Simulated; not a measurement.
**GaPt3 (Pm-3m): convergence test of the plane-wave cutoff, by script**

A script is to give a convergence test of the plane-wave cutoff; the system is GaPt3 (Pm-3m).

Program: an electronic-structure code through its Python package. Level of theory: DFT PBEsol, plane waves, PAW. These are calculated values, not measurements.

### 1 The structure

Symmetry: Pm-3m, No. 221, cubic system. Conventional cell: a = 3.910 Å, b = 3.910 Å, c = 3.910 Å, α = 90.00°, β = 90.00°, γ = 90.00°. Ga (site symmetry m-3m) is surrounded by 12 Pt at 2.76 Å. Around Pt (site symmetry 4/mmm) lie 4 Ga at 2.76 Å and 8 Pt at 2.76 Å.

No structure file is read: the coordinates are typed or built in the script.

### 2 The code

The input, ecut_gapt3.py:

```python
"""Cutoff test for GaPt3."""

import csv
import warnings

import dft as az

warnings.simplefilter("ignore", az.DeckWarning)

gapt3 = (
    az.Lattice.of((3.90988, 0.0, 0.0), (0.0, 3.90988, 0.0), (0.0, 0.0, 3.90988))
    .atom("Ga", (0.0, 0.0, 0.0))
    .atom("Pt", (0.0, 0.5, 0.5))
    .atom("Pt", (0.5, 0.5, 0.0))
    .atom("Pt", (0.5, 0.0, 0.5))
)

base = (
    gapt3.calculation()
    .functional("PBEsol")
    .kpoints(6)  # sampling of the Brillouin zone
    .occupations("fermi_dirac", width=0.05)
    .stress()
)

rows = []
for value in [250, 325, 400, 475, 550, 625]:
    data = base.basis(value).run().report
    rows.append((value, data["free_energy_ev"] / len(data["lattice"]["sites"]), data["n_iterations"], sum(data["stress_gpa"][i][i] for i in range(3)) / 3, data["n_pw"]))

with open("ecut.csv", "w", newline="") as handle:
    writer = csv.writer(handle)
    writer.writerow(["cutoff (eV)", "F/atom (eV)", "iterations", "P (GPa)", "plane waves"])
    writer.writerows([round(v, 5) if isinstance(v, float) else v for v in row] for row in rows)

# the last row is the reference
for row in rows[:-1]:
    shift = 1000 * (row[1] - rows[-1][1])
    print(f"{row[0]}: {shift:+.2f} meV/atom" + ("  (within 1 meV)" if abs(shift) < 1 else ""))
```

### 3 The input behind the calls

The engine receives this input (first run):

```yaml
crystal:
  lattice:
    - [3.90988, 0.0, 0.0]
    - [0.0, 3.90988, 0.0]
    - [0.0, 0.0, 3.90988]
  atoms:
    - { symbol: Ga, position: [0.0, 0.0, 0.0] }
    - { symbol: Pt, position: [0.0, 0.5, 0.5] }
    - { symbol: Pt, position: [0.5, 0.5, 0.0] }
    - { symbol: Pt, position: [0.5, 0.0, 0.5] }
basis:
  ecutwfc: 250.0
kpoints:
  mp_grid:
    grid: [6, 6, 6]
hamiltonian:
  xc: pbesol
scf:
  occupations:
    method: fermi_dirac
    width: 0.05
output:
  stress: true
```

### 4 Running it

The run is started by

```
$ python ecut_gapt3.py
```

What it wrote:

```text
250: +1464.84 meV/atom
325: +33.78 meV/atom
400: +2.20 meV/atom
475: +0.58 meV/atom  (within 1 meV)
550: +0.10 meV/atom  (within 1 meV)
```

It took 19 s on 1 thread of Intel Xeon Platinum 8259CL at 2.50GHz (Skylake/Cascade Lake), shared host; peak memory 0.46 GiB.

It wrote ecut.csv:

```csv
cutoff (eV),F/atom (eV),iterations,P (GPa),plane waves
250,-10222.65299,8,4.14058,515
325,-10224.08405,7,-3.43294,799
400,-10224.11563,7,-3.45284,1045
475,-10224.11725,7,-3.47109,1365
550,-10224.11773,7,-3.47246,1743
625,-10224.11783,7,-3.47298,2103
```

### 5 What changed from run to run

The engine's inputs for some of the other runs:

Run 2, against run 1:

```diff
@@ -12 +12 @@
-  ecutwfc: 250.0
+  ecutwfc: 325.0
```

Run 4, against run 1:

```diff
@@ -12 +12 @@
-  ecutwfc: 250.0
+  ecutwfc: 475.0
```

Run 6, against run 1:

```diff
@@ -12 +12 @@
-  ecutwfc: 250.0
+  ecutwfc: 625.0
```

### 6 The runs side by side

From the records of these 6 runs:

```
run  cutoff (eV)  energy from run 6 (meV/atom)  pressure (GPa)  SCF cycles  CPU time (s)
  1          250                       1464.84            4.14           8           1.6
  2          325                         33.78           -3.43           7             2
  3          400                          2.20           -3.45           7           2.4
  4          475                          0.58           -3.47           7           2.9
  5          550                          0.10           -3.47           7           3.2
  6          625                          0.00           -3.47           7           3.7
```

Energies are free energies F = E - TS of the smeared occupations. 

### 7 Summary of results

```
                              quantity           value
                         runs compared               6
       last run but one, from the last  +0.10 meV/atom
within 5 meV/atom of the last run from             400
```

What this shows: Runs 1, 2: each has a cutoff far under the recommended one, so what rests on them isn't a property of the system. From 475 eV on it stays within 1 meV an atom of the value at 625 eV; the first row (250 eV) is off by 1464.8 meV and the last but one by 0.10 meV. The energy falls steadily, as expected when plane waves are added. The pressure moves from 4.14 to -3.47 GPa (the program's stress holds a Pulay correction, so it settles early). Caveats:
- For a metal this k-point mesh is coarse: on a finer one energies can move by several to tens of meV an atom and pressures by half a GPa or more, differences at one mesh by less.
- Spin-orbit coupling, which matters for elements this heavy, is left out.
- The structure comes from a database of computed cells and needn't be a stable or known phase.
- Shifts are counted from the last row, which is itself no proven limit.
- The script silences the program's warnings, which a real study should read.
